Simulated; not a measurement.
# Zr3AgH4: one candidate of a structure search

Aim: relax a trial structure of Zr3AgH4 and see where it ends.

Computed with an electronic-structure code (DFT PBE, scalar-relativistic, plane waves, PAW, unless a step's input says otherwise).

## Step 1: The structure to begin with

Symmetry: Pm-3m, No. 221, cubic system. The conventional cell has a = 4.357 Å, b = 4.357 Å, c = 4.357 Å, α = 90.00°, β = 90.00°, γ = 90.00°. Zr (site symmetry 4/mmm) has 6 H at 2.18 Å as nearest neighbours. Around Ag (site symmetry m-3m) lie 6 H at 2.18 Å. Around H (site symmetry 4/mmm) lie 4 Zr at 2.18 Å and 2 Ag at 2.18 Å. Around H (site symmetry m-3m) lie 6 Zr at 2.18 Å.

Structure file:

```cif
data_structure
_symmetry_space_group_name_H-M 'Pm-3m'
_symmetry_Int_Tables_number 221
_cell_length_a 4.3567
_cell_length_b 4.3567
_cell_length_c 4.3567
_cell_angle_alpha 90.000
_cell_angle_beta 90.000
_cell_angle_gamma 90.000
_cell_volume 82.70
loop_
_atom_site_label
_atom_site_type_symbol
_atom_site_symmetry_multiplicity
_atom_site_Wyckoff_symbol
_atom_site_fract_x
_atom_site_fract_y
_atom_site_fract_z
_atom_site_occupancy
Zr1 Zr 3 c 0.00000 0.50000 0.50000 1
Ag1 Ag 1 a 0.00000 0.00000 0.00000 1
H1 H 3 d 0.50000 0.00000 0.00000 1
H2 H 1 b 0.50000 0.50000 0.50000 1
```

Recipe of the guess: species swapped into a database cell of Mg3ZnO4 (Pm-3m, No. 221), with Zr on the Mg sites, Ag on the Zn sites and H on the O sites. Lengths come from tabulated atomic sizes and are only a guess.

## Step 2: The guess as it stands, on a coarse mesh

Contents of input.yaml:

```yaml
crystal:
  lattice:
    - [4.35674055, 0.0, 0.0]
    - [0.0, 4.35674055, 0.0]
    - [0.0, 0.0, 4.35674055]
  atoms:
    - { symbol: Zr, position: [0.0, 0.5, 0.5] }
    - { symbol: Zr, position: [0.5, 0.0, 0.5] }
    - { symbol: Zr, position: [0.5, 0.5, 0.0] }
    - { symbol: Ag, position: [0.0, 0.0, 0.0] }
    - { symbol: H, position: [0.5, 0.0, 0.0] }
    - { symbol: H, position: [0.5, 0.5, 0.5] }
    - { symbol: H, position: [0.0, 0.0, 0.5] }
    - { symbol: H, position: [0.0, 0.5, 0.0] }
basis:
  ecutwfc: 420
kpoints:
  mp_grid: { grid: [4, 4, 4] }
hamiltonian:
  xc: pbe
scf:
  occupations: { method: gaussian, width: 0.1 }
  lower_state_search: "off"
output:
  forces: true
  stress: true
  eigenvalues: true
```

Command:

```bash
$ dft run input.yaml --threads 1 --pin off --max-ram 2048MiB --backend cpu --events-out ev --progress --plain --runs-dir out
```

The program printed, shortened:

```text
Warning: RAYON_NUM_THREADS=1 ignored (pool sized by the plan → 1); use --threads N
[...]
Pseudopotentials: kind: paw
Pseudopotential: Zr, paw, valence charge 12, recommended cutoff 420 eV (normal), Zr.paw
Pseudopotential: Ag, paw, valence charge 19, recommended cutoff 420 eV (normal), Ag.paw
Pseudopotential: H, paw, valence charge 1, recommended cutoff 420 eV (normal), H.paw
Functional definition: PBE
[...]
Crystal: 8 atoms, lattice volume = 82.696 Å³
Basis set: ecut = 420 eV, 1647 PW (Γ), exchange–correlation on 60×60×60 points (8 copies of the dense FFT grid, shifted against one another)
Bands: 38, of which v1, the nominal top of the filled ones, is band 30 counted from 1 (29 counted from 0)
Symmetry: 48 space group operations
Space group: Pm-3m (ITA 221), of the structure as read, at distance tolerance 4.4e-5 Å
k-points: 10 of 64
[...]
SCF iter   1: F=—  HF=-20207.061907 eV  |F-HF|=—  |Δ(HF+E_count)|=         —  Δρ=7.03e-3  dr2=5.86e-2  ethr=1.77e-3  ⟨swp⟩=5.8  Hψ=1261  notcnv=0
[...]
SCF iter   7: F=-20207.049916 eV  HF=-20207.049916 eV  |F-HF|=2.98e-9  |Δ(HF+E_count)|=   7.62e-9  Δρ=2.25e-6  dr2=5.83e-9  ethr=1.69e-10  ⟨swp⟩=8.2  Hψ=1254  notcnv=0
[...]
SCF converged after 7 iterations
Free energy (F): -20207.049916 eV
[...]
E sigma→0 (E₀):  -20207.037370 eV
Entropy (-TS):   -0.025092 eV (-3.136 meV/atom)
Fermi energy:    16.691651 eV
[...]
--- Forces (eV/Å), atoms counted from 1 ---
  atom   1  Zr     0.00000000    -0.00000000    -0.00000000
  atom   2  Zr     0.00000000    -0.00000000     0.00000000
  atom   3  Zr     0.00000000     0.00000000     0.00000000
  atom   4  Ag     0.00000000     0.00000000     0.00000000
  atom   5  H      0.00000000    -0.00000000    -0.00000000
  atom   6  H      0.00000000     0.00000000    -0.00000000
  atom   7  H     -0.00000000    -0.00000000     0.00000000
  atom   8  H      0.00000000    -0.00000000     0.00000000
[...]
--- Stress (GPa, compression-positive) ---
       13.500795       0.000000       0.000000
       -0.000000      13.500795       0.000000
        0.000000       0.000000      13.500795
  P = ⅓ Tr σ = 13.5008 GPa (135.008 kbar)
--- Band table (eV; the first three rows and the last of 10) ---
[...]
```

It took 0.85 s on 1 thread of AMD EPYC 9R45 (Zen 5), shared host; peak memory 0.42 GiB.

The probe gives pressure 13.5 GPa, largest force 0.00 eV/Å, gap on this mesh none (metal). A guess like this is first relaxed loosely on the coarse mesh.

## Step 3: Rough relaxation on the coarse mesh

input.yaml: that of step 2 with these lines changed.

```diff
@@ -27 +27,6 @@
   eigenvalues: true
+relax:
+  adjacent_minimum: "off"
+  f_tol: 0.04
+  max_steps: 70
+  cell: { stress_tol: 0.4 }
```

Command:

```bash
$ dft run input.yaml --threads 1 --pin off --max-ram 2048MiB --backend cpu --events-out ev --progress --plain --runs-dir out
```

The program printed:

```text
Warning: RAYON_NUM_THREADS=1 ignored (pool sized by the plan → 1); use --threads N
Engine: dft, x86_64-unknown-linux-gnu
Pseudopotentials: kind: paw
Pseudopotential: Zr, paw, valence charge 12, recommended cutoff 420 eV (normal), Zr.paw
Pseudopotential: Ag, paw, valence charge 19, recommended cutoff 420 eV (normal), Ag.paw
Pseudopotential: H, paw, valence charge 1, recommended cutoff 420 eV (normal), H.paw
Functional definition: PBE
  parameter kappa = 0.804
  parameter beta = 0.06672455060314922
  exchange = pbe_x(kappa = kappa, mu = beta*pi^2/3)
  correlation = pbe_c(beta = beta)
Crystal: 8 atoms, lattice volume = 82.696 Å³
Basis set: ecut = 420 eV, 1647 PW (Γ), exchange–correlation on 60×60×60 points (8 copies of the dense FFT grid, shifted against one another)
Bands: 38, of which v1, the nominal top of the filled ones, is band 30 counted from 1 (29 counted from 0)
Symmetry: 48 space group operations
Space group: Pm-3m (ITA 221), of the structure as read, at distance tolerance 4.4e-5 Å
k-points: 10 of 64
Non-local potential: Zr, projectors of the file, l = 0: 3, l = 1: 2, l = 2: 2, l = 3: 2
Non-local potential: Ag, projectors of the file, l = 0: 3, l = 1: 2, l = 2: 2, l = 3: 1
Non-local potential: H, projectors of the file, l = 0: 2, l = 1: 1
PAW form: soft (Blöchl's): semilocal exchange-correlation on the pseudo side does not see the compensation charge
PAW one-centre angular grid: Zr, 590 points (default); XC on 64 Gauss nodes
PAW one-centre angular grid: Ag, 590 points (default); XC on 64 Gauss nodes
PAW one-centre angular grid: H, 110 points (default); XC on 64 Gauss nodes
Initial density: superposition of atomic densities (neutral atoms: chi_scale 0, normalization atom), corrected by the library's trained network
Initial wavefunctions: pseudopotential atomic-orbital guess
Functional: x = pbe(κ = 0.804, μ = 0.2195149727645171), c = pbe(β = 0.06672455060314922)
SCF iter   1: F=—  HF=-20207.061907 eV  |F-HF|=—  |Δ(HF+E_count)|=         —  Δρ=7.03e-3  dr2=5.86e-2  ethr=1.77e-3  ⟨swp⟩=5.8  Hψ=1261  notcnv=0
preconditioner: auto → Kerker (q_TF=auto, 2.579 Å⁻¹)  [metal: Δε(μ)=0.070 eV  Ē_g=15.726 eV  σ=0.100 eV  W_gap=0.36  n_scr=26 (ndim 8)  ℏωp=27.4 eV  f_vac=0.000  D(μ)=4.86/eV (n_scr^D=56)]
SCF iter   2: F=—  HF=-20207.053383 eV  |F-HF|=—  |Δ(HF+E_count)|=   8.52e-3  Δρ=3.76e-3  dr2=1.58e-2  ethr=9.92e-5  ⟨swp⟩=1.0  Hψ=460  notcnv=0
SCF iter   3: F=—  HF=-20207.050155 eV  |F-HF|=—  |Δ(HF+E_count)|=   3.23e-3  Δρ=1.25e-3  dr2=2.01e-3  ethr=2.67e-5  ⟨swp⟩=2.0  Hψ=479  notcnv=0
SCF iter   4: F=—  HF=-20207.049815 eV  |F-HF|=—  |Δ(HF+E_count)|=   3.40e-4  Δρ=4.17e-4  dr2=9.95e-5  ethr=3.40e-6  ⟨swp⟩=2.0  Hψ=474  notcnv=0
SCF iter   5: F=—  HF=-20207.049916 eV  |F-HF|=—  |Δ(HF+E_count)|=   1.01e-4  Δρ=6.02e-5  dr2=4.76e-6  ethr=1.69e-7  ⟨swp⟩=2.8  Hψ=653  notcnv=0
SCF iter   6: F=—  HF=-20207.049916 eV  |F-HF|=—  |Δ(HF+E_count)|=   6.06e-7  Δρ=1.19e-5  dr2=1.07e-7  ethr=8.07e-9  ⟨swp⟩=2.0  Hψ=480  notcnv=0
SCF iter   7: F=-20207.049916 eV  HF=-20207.049916 eV  |F-HF|=2.98e-9  |Δ(HF+E_count)|=   7.62e-9  Δρ=2.25e-6  dr2=5.83e-9  ethr=1.69e-10  ⟨swp⟩=8.2  Hψ=1254  notcnv=0
SCF 1 converged in 7 iterations: F = -20207.049916 eV  dr2 = 5.83e-9
relax step   1: F+E_penalty+E_count = -20207.04991553 eV  Δ(F+E_penalty+E_count) = +0.000e0 eV  max|allowed force component| = 2.901e-29 eV/Å  Δτ_max = 0.0000 Å  P = +13.501 GPa  Ω = 82.696 Å³  (7 SCF iters, dr2 threshold 1.00e-7 eV, accepted)
Crystal: 8 atoms, lattice volume = 95.390 Å³
Basis set: ecut = 420 eV, 1863 PW (Γ), exchange–correlation on 60×60×60 points (8 copies of the dense FFT grid, shifted against one another)
Initial density: handed on by an earlier stage of this run
Initial wavefunctions: those handed on with the density
iter 1 solved again at ethr=2.61e-3 eV; its pass at ethr=3.10e-3 eV (dr2=1.54e0 eV) is discarded
SCF iter   1: F=—  HF=-20207.680043 eV  |F-HF|=—  |Δ(HF+E_count)|=         —  Δρ=2.73e-2  dr2=1.55e0  ethr=2.61e-3  ⟨swp⟩=1.0  Hψ=1744  notcnv=0
preconditioner: auto → Resta (q_TF=auto, 2.518 Å⁻¹)  ε∞=9.8  [insulator: Δε(μ)=0.104 eV  Ē_g=6.641 eV  σ=0.100 eV  W_gap=0.53  n_scr=26 (ndim 8)  ℏωp=19.8 eV  f_vac=0.000  D(μ)=5.05/eV (n_scr^D=56)  ε∞_Penn≈9.8]
SCF iter   2: F=—  HF=-20207.365996 eV  |F-HF|=—  |Δ(HF+E_count)|=   3.14e-1  Δρ=1.04e-2  dr2=3.13e-1  ethr=2.61e-3  ⟨swp⟩=2.0  Hψ=544  notcnv=0
preconditioner: auto → Kerker (q_TF=auto, 2.518 Å⁻¹)  [metal: Δε(μ)=0.089 eV  Ē_g=6.341 eV  σ=0.100 eV  W_gap=0.45  n_scr=26 (ndim 8)  ℏωp=19.8 eV  f_vac=0.000  D(μ)=5.76/eV (n_scr^D=56)]
SCF iter   3: F=—  HF=-20207.285529 eV  |F-HF|=—  |Δ(HF+E_count)|=   8.05e-2  Δρ=3.69e-3  dr2=2.60e-2  ethr=5.30e-4  ⟨swp⟩=1.7  Hψ=480  notcnv=0  defer=2
SCF iter   4: F=—  HF=-20207.277662 eV  |F-HF|=—  |Δ(HF+E_count)|=   7.87e-3  Δρ=7.26e-4  dr2=6.14e-4  ethr=4.41e-5  ⟨swp⟩=2.1  Hψ=501  notcnv=0  defer=2
SCF iter   5: F=—  HF=-20207.277743 eV  |F-HF|=—  |Δ(HF+E_count)|=   8.12e-5  Δρ=1.65e-4  dr2=1.60e-5  ethr=1.04e-6  ⟨swp⟩=2.0  Hψ=626  notcnv=0  defer=2
SCF iter   6: F=-20207.277748 eV  HF=-20207.277748 eV  |F-HF|=9.21e-8  |Δ(HF+E_count)|=   4.26e-6  Δρ=2.03e-5  dr2=2.56e-7  ethr=1.36e-9  ⟨swp⟩=6.0  Hψ=1684  notcnv=0
SCF 2 converged in 6 iterations: F = -20207.277748 eV  dr2 = 2.56e-7
relax step   2: F+E_penalty+E_count = -20207.27774763 eV  Δ(F+E_penalty+E_count) = -2.278e-1 eV  max|allowed force component| = 1.373e-29 eV/Å  Δτ_max = 0.0000 Å  P = -5.368 GPa  Ω = 95.390 Å³  energy of the carried Pulay correction = -8.784e-3 eV  (6 SCF iters, dr2 threshold 8.00e-7 eV, accepted)
Crystal: 8 atoms, lattice volume = 91.399 Å³
Basis set: ecut = 420 eV, 1791 PW (Γ), exchange–correlation on 60×60×60 points (8 copies of the dense FFT grid, shifted against one another)
iter 1 solved again at ethr=2.29e-4 eV; its pass at ethr=3.10e-3 eV (dr2=1.35e-1 eV) is discarded
SCF iter   1: F=—  HF=-20207.389346 eV  |F-HF|=—  |Δ(HF+E_count)|=         —  Δρ=8.58e-3  dr2=1.36e-1  ethr=2.29e-4  ⟨swp⟩=1.0  Hψ=1670  notcnv=0
preconditioner: auto → Resta (q_TF=auto, 2.536 Å⁻¹)  ε∞=11.5  [insulator: Δε(μ)=0.205 eV  Ē_g=6.223 eV  σ=0.100 eV  W_gap=0.68  n_scr=26 (ndim 8)  ℏωp=20.2 eV  f_vac=0.000  D(μ)=5.84/eV (n_scr^D=56)  ε∞_Penn≈11.5]
SCF iter   2: F=—  HF=-20207.362056 eV  |F-HF|=—  |Δ(HF+E_count)|=   2.73e-2  Δρ=3.09e-3  dr2=9.81e-3  ethr=2.29e-4  ⟨swp⟩=2.0  Hψ=558  notcnv=0
SCF iter   3: F=—  HF=-20207.359602 eV  |F-HF|=—  |Δ(HF+E_count)|=   2.45e-3  Δρ=1.43e-3  dr2=3.49e-3  ethr=1.66e-5  ⟨swp⟩=1.5  Hψ=584  notcnv=0
SCF iter   4: F=—  HF=-20207.358497 eV  |F-HF|=—  |Δ(HF+E_count)|=   1.10e-3  Δρ=2.22e-4  dr2=3.19e-5  ethr=5.92e-6  ⟨swp⟩=2.0  Hψ=487  notcnv=0
SCF iter   5: F=—  HF=-20207.358683 eV  |F-HF|=—  |Δ(HF+E_count)|=   1.86e-4  Δρ=4.70e-5  dr2=2.02e-6  ethr=5.41e-8  ⟨swp⟩=2.0  Hψ=620  notcnv=0
SCF iter   6: F=-20207.358683 eV  HF=-20207.358683 eV  |F-HF|=6.34e-9  |Δ(HF+E_count)|=   1.29e-7  Δρ=6.22e-6  dr2=2.35e-8  ethr=1.36e-9  ⟨swp⟩=7.0  Hψ=1411  notcnv=0
SCF 3 converged in 6 iterations: F = -20207.358683 eV  dr2 = 2.35e-8
relax step   3: F+E_penalty+E_count = -20207.35868272 eV  Δ(F+E_penalty+E_count) = -8.094e-2 eV  max|allowed force component| = 5.992e-30 eV/Å  Δτ_max = 0.0000 Å  P = -0.760 GPa  Ω = 91.399 Å³  energy of the carried Pulay correction = -6.160e-3 eV  (6 SCF iters, dr2 threshold 8.00e-7 eV, accepted)
Crystal: 8 atoms, lattice volume = 90.773 Å³
iter 1 solved again at ethr=6.15e-6 eV; its pass at ethr=3.10e-3 eV (dr2=3.63e-3 eV) is discarded
SCF iter   1: F=—  HF=-20207.361142 eV  |F-HF|=—  |Δ(HF+E_count)|=         —  Δρ=1.41e-3  dr2=3.70e-3  ethr=6.15e-6  ⟨swp⟩=1.9  Hψ=1351  notcnv=0
preconditioner: auto → Resta (q_TF=auto, 2.539 Å⁻¹)  ε∞=11.1  [insulator: Δε(μ)=0.145 eV  Ē_g=6.368 eV  σ=0.100 eV  W_gap=0.62  n_scr=26 (ndim 8)  ℏωp=20.3 eV  f_vac=0.000  D(μ)=5.94/eV (n_scr^D=80)  ε∞_Penn≈11.1]
SCF iter   2: F=—  HF=-20207.360387 eV  |F-HF|=—  |Δ(HF+E_count)|=   7.55e-4  Δρ=5.11e-4  dr2=2.63e-4  ethr=6.15e-6  ⟨swp⟩=2.0  Hψ=449  notcnv=0
SCF iter   3: F=—  HF=-20207.360522 eV  |F-HF|=—  |Δ(HF+E_count)|=   1.35e-4  Δρ=2.37e-4  dr2=9.18e-5  ethr=4.46e-7  ⟨swp⟩=2.1  Hψ=654  notcnv=0
SCF iter   4: F=—  HF=-20207.360493 eV  |F-HF|=—  |Δ(HF+E_count)|=   2.94e-5  Δρ=3.61e-5  dr2=8.01e-7  ethr=1.56e-7  ⟨swp⟩=2.1  Hψ=525  notcnv=0
SCF iter   5: F=-20207.360493 eV  HF=-20207.360493 eV  |F-HF|=2.26e-8  |Δ(HF+E_count)|=   8.79e-8  Δρ=6.74e-6  dr2=4.18e-8  ethr=1.36e-9  ⟨swp⟩=4.1  Hψ=1208  notcnv=0
SCF 4 converged in 5 iterations: F = -20207.360493 eV  dr2 = 4.18e-8
relax step   4: F+E_penalty+E_count = -20207.36049252 eV  Δ(F+E_penalty+E_count) = -1.810e-3 eV  max|allowed force component| = 6.154e-30 eV/Å  Δτ_max = 0.0000 Å  P = +0.055 GPa  Ω = 90.773 Å³  energy of the carried Pulay correction = -5.737e-3 eV  (5 SCF iters, dr2 threshold 8.00e-7 eV, accepted)
Basis set: ecut = 420 eV, 1791 PW (Γ), exchange–correlation on 64×64×64 points (8 copies of the dense FFT grid, shifted against one another)
Initial wavefunctions: pseudopotential atomic-orbital guess (no wavefunctions were taken with the density)
iter 1 solved again at ethr=2.36e-8 eV; its pass at ethr=3.10e-3 eV (dr2=1.39e-5 eV) is discarded
SCF iter   1: F=—  HF=-20207.366757 eV  |F-HF|=—  |Δ(HF+E_count)|=         —  Δρ=3.42e-4  dr2=9.13e-6  ethr=2.36e-8  ⟨swp⟩=3.6  Hψ=2286  notcnv=0
preconditioner: auto → Resta (q_TF=auto, 2.539 Å⁻¹)  ε∞=11.0  [insulator: Δε(μ)=0.125 eV  Ē_g=6.389 eV  σ=0.100 eV  W_gap=0.58  n_scr=26 (ndim 8)  ℏωp=20.3 eV  f_vac=0.000  D(μ)=6.02/eV (n_scr^D=80)  ε∞_Penn≈11.0]
SCF iter   2: F=—  HF=-20207.366828 eV  |F-HF|=—  |Δ(HF+E_count)|=   7.15e-5  Δρ=1.76e-4  dr2=2.28e-6  ethr=1.55e-8  ⟨swp⟩=2.0  Hψ=466  notcnv=0
SCF iter   3: F=—  HF=-20207.366866 eV  |F-HF|=—  |Δ(HF+E_count)|=   3.75e-5  Δρ=3.05e-5  dr2=3.41e-7  ethr=3.87e-9  ⟨swp⟩=2.0  Hψ=494  notcnv=0
SCF iter   4: F=—  HF=-20207.366867 eV  |F-HF|=—  |Δ(HF+E_count)|=   6.22e-7  Δρ=4.32e-6  dr2=5.34e-9  ethr=5.77e-10  ⟨swp⟩=2.0  Hψ=630  notcnv=0
SCF iter   5: F=-20207.366867 eV  HF=-20207.366867 eV  |F-HF|=1.86e-10  |Δ(HF+E_count)|=   9.91e-9  Δρ=5.44e-7  dr2=1.46e-10  ethr=8.68e-12  ⟨swp⟩=4.6  Hψ=1116  notcnv=0
SCF 5 converged in 5 iterations: F = -20207.366867 eV  dr2 = 1.46e-10
relax step   5: F+E_penalty+E_count = -20207.36686653 eV  Δ(F+E_penalty+E_count) = -6.374e-3 eV  max|allowed force component| = 3.721e-30 eV/Å  Δτ_max = 0.0000 Å  P = +0.083 GPa  Ω = 90.773 Å³  stress off target by 8.26e-2 GPa  SCF on the basis re-selected at this cell (its energy is not comparable with the rows above)  (5 SCF iters)
basis re-selected at this cell: Δ(F+E_penalty+E_count) = -6.374e-3 eV, ΔP = +0.028 GPa vs the last step (what re-selecting the basis moved, of the pressure what is left beyond the Pulay correction that the steps carried, after the strain that the cell walked since its last selection, with what the two solves' SCF thresholds leave and, on support functions, any second-order correction that the steps lacked; it is no measure of the basis error at this ecutwfc). The dense FFT grid was sized anew with the basis: this SCF ran on 32×32×32 points, the steps before it on 30×30×30, so part of this shift can come from that change (see relax.cell in the input reference). This SCF's stress stands 8.26e-2 GPa from its target on what of the cell is left free (relax.cell.stress_tol is 4.00e-1 GPa) and its largest allowed force component is 3.72e-30 eV/Å (relax.f_tol is 4.00e-2 eV/Å): within both
SCF converged after 5 iterations
Free energy (F): -20207.366867 eV
Harris-Foulkes:  -20207.366867 eV  (|F-HF|=1.86e-10)
Internal energy: -20207.336768 eV  (E = F + TS)
E sigma→0 (E₀):  -20207.351817 eV
Entropy (-TS):   -0.030099 eV (-3.762 meV/atom)
Fermi energy:    14.950335 eV
--- Per-component energies (eV) ---
  E_band       = -526.737930
  E_kinetic    = 1584.885333
  E_local      = -4543.860881  (includes V_loc(G=0)·N_el)
  E_nonlocal   = 325.141006
  E_hartree    = 1809.587848
  E_xc         = -709.180834
  E_vxc        = -859.060184  (∫ρ·V_xc dr)
  E_paw        = -12765.028040  (= ΣΔE_a)
  E_vpaw       = -653.015155  (= ΣTr[D̂ρ^β])
  E_aug_tail   = -0.004106  (compensation charges beyond the density's cutoff)
  E_ewald      = -5908.877093
  E_smearing   = -0.030099  (= −TS)
  E_closure    = -0.000000  (closes the sum)
  Σ components = -20207.366867   (vs F -20207.366867, Δ=0.00e0)
--- Forces (eV/Å), atoms counted from 1 ---
  atom   1  Zr     0.00000000    -0.00000000    -0.00000000
  atom   2  Zr    -0.00000000    -0.00000000     0.00000000
  atom   3  Zr    -0.00000000    -0.00000000     0.00000000
  atom   4  Ag    -0.00000000    -0.00000000     0.00000000
  atom   5  H     -0.00000000    -0.00000000     0.00000000
  atom   6  H      0.00000000     0.00000000    -0.00000000
  atom   7  H     -0.00000000    -0.00000000     0.00000000
  atom   8  H     -0.00000000     0.00000000     0.00000000
  max |Σ_I F_I| component: 1.02e-29 eV/Å
--- Stress (GPa, compression-positive) ---
        0.082576       0.000000      -0.000000
        0.000000       0.082576      -0.000000
       -0.000000      -0.000000       0.082576
  P = ⅓ Tr σ = 0.0826 GPa (0.826 kbar)
--- Band table (eV; the first three rows and the last of 10) ---
  k-point 0: bands = ["-77.8115", "-41.2758", "-41.2758", "-41.2758", "-33.8035", "-33.6418", "-33.6418", "-12.1707", "-12.1707", "-12.1707", "-11.7597", "-11.7597", "-11.7597", "-11.4485", "-11.4485", "-11.4485", "5.7908", "7.2402", "7.2402", "7.5816", "9.5111", "9.5111", "9.5111", "11.9188", "11.9188", "13.7350", "13.7350", "13.7350", "16.3412", "16.3412", "16.3412", "17.6003", "17.6003", "17.6003", "18.7936", "18.7936", "19.8621", "20.6310"]
  k-point 1: bands = ["-77.8115", "-41.2760", "-41.2758", "-41.2758", "-33.7827", "-33.6623", "-33.6415", "-12.1147", "-12.1147", "-12.0911", "-11.7825", "-11.7825", "-11.7766", "-11.5713", "-11.4877", "-11.4877", "6.3293", "7.4757", "7.5458", "7.9759", "9.5566", "9.6226", "9.6226", "11.1373", "12.0895", "13.7429", "13.7924", "13.7924", "15.5403", "15.5403", "15.6028", "17.2510", "17.3957", "17.8904", "17.8904", "18.2461", "18.9285", "19.5859"]
  k-point 2: bands = ["-77.8115", "-41.2762", "-41.2758", "-41.2758", "-33.7491", "-33.6956", "-33.6411", "-12.0364", "-12.0364", "-11.9287", "-11.8276", "-11.8276", "-11.7933", "-11.7765", "-11.5268", "-11.5268", "7.2194", "7.5415", "7.8772", "8.5119", "9.6035", "9.7464", "9.7464", "10.1272", "12.3702", "13.6955", "13.6955", "13.7519", "15.2033", "15.4707", "15.4707", "15.8996", "16.7453", "16.9349", "17.1053", "17.1053", "18.5157", "18.9492"]
  k-point 9: bands = ["-77.8114", "-41.2760", "-41.2760", "-41.2760", "-33.6938", "-33.6938", "-33.6938", "-12.4176", "-12.1806", "-12.1806", "-12.1806", "-11.5154", "-11.5154", "-11.5154", "-11.4282", "-11.4282", "9.3083", "9.3083", "9.3083", "9.7692", "9.7692", "10.0230", "10.0230", "10.0230", "10.2347", "10.5231", "12.8791", "12.8791", "12.8791", "15.1295", "15.1295", "15.1295", "16.8921", "16.8921", "16.8921", "18.2131", "18.2131", "19.9527"]
--- Relaxed structure (4 steps of the walk, 4 accepted, 1 SCFs on fresh bases) ---
  F+E_penalty+E_count = -20207.36686653 eV   max|allowed force component| = 3.721e-30 eV/Å   (the final SCF, on the basis selected at the relaxed cell)
  cell:  # Å, volume = 90.7728 Å³
    - [4.494195082963631, 2.69630192214213e-33, -1.2839532962581572e-34]
    - [3.209883240645393e-33, 4.494195082963631, 2.5679065925163143e-34]
    - [3.851859888774472e-34, 2.5679065925163143e-34, 4.494195082963631]
  atoms:
    - { symbol: Zr, position: [-2.01458507519363e-37, 0.5, 0.5] }
    - { symbol: Zr, position: [0.5, 3.345650213293491e-37, 0.5] }
    - { symbol: Zr, position: [0.5, 0.5, -2.1584840079641586e-38] }
    - { symbol: Ag, position: [4.892563754253188e-37, -5.863881556455857e-37, 4.388917483977201e-37] }
    - { symbol: H, position: [0.5, -2.410307142969726e-37, 9.353430703969723e-38] }
    - { symbol: H, position: [0.5, 0.5, 0.5] }
    - { symbol: H, position: [4.173069083150615e-36, -1.2591156711733886e-37, 0.5] }
    - { symbol: H, position: [3.712592494602645e-36, 0.5, -1.3670398720735952e-37] }
```

Run time: 4.1 s. Hardware: 1 thread of AMD EPYC 9R45 (Zen 5), shared host; peak memory 0.41 GiB.

The steps of the relaxation:

```csv
step,E - E(step 1) (eV/cell),largest force component (eV/Å),pressure (GPa),volume (Å³)
1,0.0000,0.0000,13.50,82.70
2,-0.2278,0.0000,-5.37,95.39
3,-0.3088,0.0000,-0.76,91.40
4,-0.3106,0.0000,0.05,90.77
5,-0.3170,0.0000,0.08,90.77
```

Step 1 is the start. Step 5 repeats the geometry before it on a plane-wave basis chosen anew for that cell, so its energy need not be comparable with the rows above.

|  | before | after | change |
| --- | --- | --- | --- |
| a (Å) | 4.357 | 4.494 | +3.2 % |
| b (Å) | 4.357 | 4.494 | +3.2 % |
| c (Å) | 4.357 | 4.494 | +3.2 % |
| volume (Å³/atom) | 10.34 | 11.35 | +9.8 % |
| shortest distance (Å) | 2.178 | 2.247 | +3.2 % |
| space group (0.01 Å) | Pm-3m | Pm-3m | same |

The run keeps the 48 symmetry operations of the start, so it could not have lowered the symmetry.

(Part 1 of 2 ends here.)
